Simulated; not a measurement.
# HfH3: structure and electronic properties

Aim: for HfH3, find the equilibrium cell and see whether it has a gap, which orbitals make up the states near it and how charge is shared.

Method: DFT r2SCAN, scalar-relativistic, plane waves, PAW.

1 further run of the same task is left out (it didn't finish).

### 1 The starting structure

Symmetry: P6_3/mmc, No. 194, hexagonal system. The conventional cell has a = 4.749 Å, b = 4.749 Å, c = 3.203 Å, α = 90.00°, β = 90.00°, γ = 120.00°. Hf (site symmetry -6m2) is surrounded by 6 H at 2.03 Å. H (site symmetry mm2) is surrounded by 2 Hf at 2.03 Å.

Coordinates:

```xyz
8
Lattice="4.7493 0.0000 0.0000 -2.3746 4.1130 0.0000 0.0000 0.0000 3.2033" Properties=species:S:1:pos:R:3 pbc="T T T"
Hf    2.3746    1.3710    0.8008
Hf    0.0000    2.7420    2.4025
H     1.2896    0.7445    2.4025
H     3.4597    0.7445    2.4025
H     2.3746    2.6239    2.4025
H     1.0851    3.3685    0.8008
H    -1.0851    3.3685    0.8008
H     0.0000    1.4890    0.8008
```

The structure comes from the Materials Project (structure only).

### 2 A first look at the start

Input file input.yaml:

```yaml
crystal:
  lattice:
    - [4.7492681137, 0.0, 0.0]
    - [-2.3746340569, 4.1129868359, 0.0]
    - [0.0, 0.0, 3.20327]
  atoms:
    - { symbol: Hf, position: [0.66666667, 0.33333333, 0.25] }
    - { symbol: Hf, position: [0.33333333, 0.66666667, 0.75] }
    - { symbol: H, position: [0.362036, 0.181018, 0.75] }
    - { symbol: H, position: [0.818982, 0.181018, 0.75] }
    - { symbol: H, position: [0.818982, 0.637964, 0.75] }
    - { symbol: H, position: [0.637964, 0.818982, 0.25] }
    - { symbol: H, position: [0.181018, 0.818982, 0.25] }
    - { symbol: H, position: [0.181018, 0.362036, 0.25] }
basis:
  ecutwfc: 500
kpoints:
  mp_grid: { grid: [6, 6, 6] }
hamiltonian:
  xc: r2scan
scf:
  occupations: { method: gaussian, width: 0.1 }
output:
  forces: true
  stress: true
  eigenvalues: true
```

Launch:

```sh
> dft run input.yaml --threads 2 --pin off --max-ram 5120MiB --backend cpu --events-out ev --progress --plain --runs-dir out
```

What it wrote (excerpt; [...] marks lines left out):

```text
[...]
SCF converged after 6 iterations
Free energy (F): -31563.707739 eV
[...]
E sigma→0 (E₀):  -31563.702835 eV
Entropy (-TS):   -0.009808 eV (-1.226 meV/atom)
Fermi energy:    15.557051 eV
[...]
--- Forces (eV/Å), atoms counted from 1 ---
  atom   1  Hf     0.00000000     0.00000000     0.00000000
  atom   2  Hf    -0.00000000    -0.00000000     0.00000000
  atom   3  H      0.03850967     0.02223357     0.00000000
  atom   4  H     -0.03850967     0.02223357     0.00000000
  atom   5  H      0.00000000    -0.04446714     0.00000000
  atom   6  H     -0.03850967    -0.02223357     0.00000000
  atom   7  H      0.03850967    -0.02223357     0.00000000
  atom   8  H     -0.00000000     0.04446714     0.00000000
[...]
--- Stress (GPa, compression-positive) ---
       -0.841032       0.000000       0.000000
        0.000000      -0.841032       0.000000
        0.000000       0.000000      -0.310616
  P = ⅓ Tr σ = -0.6642 GPa (-6.642 kbar)
--- Band table (eV; the first three rows and the last of 28) ---
[...]
```

It took 4.5 s on 2 threads of Arm Neoverse V1, shared host; peak memory 0.51 GiB.

From the probe: pressure -0.7 GPa, largest force 0.04 eV/Å, gap on this mesh none (metal). The gap decides the next run's mesh: 9×9×12 points.

[end of part 1 of 3]
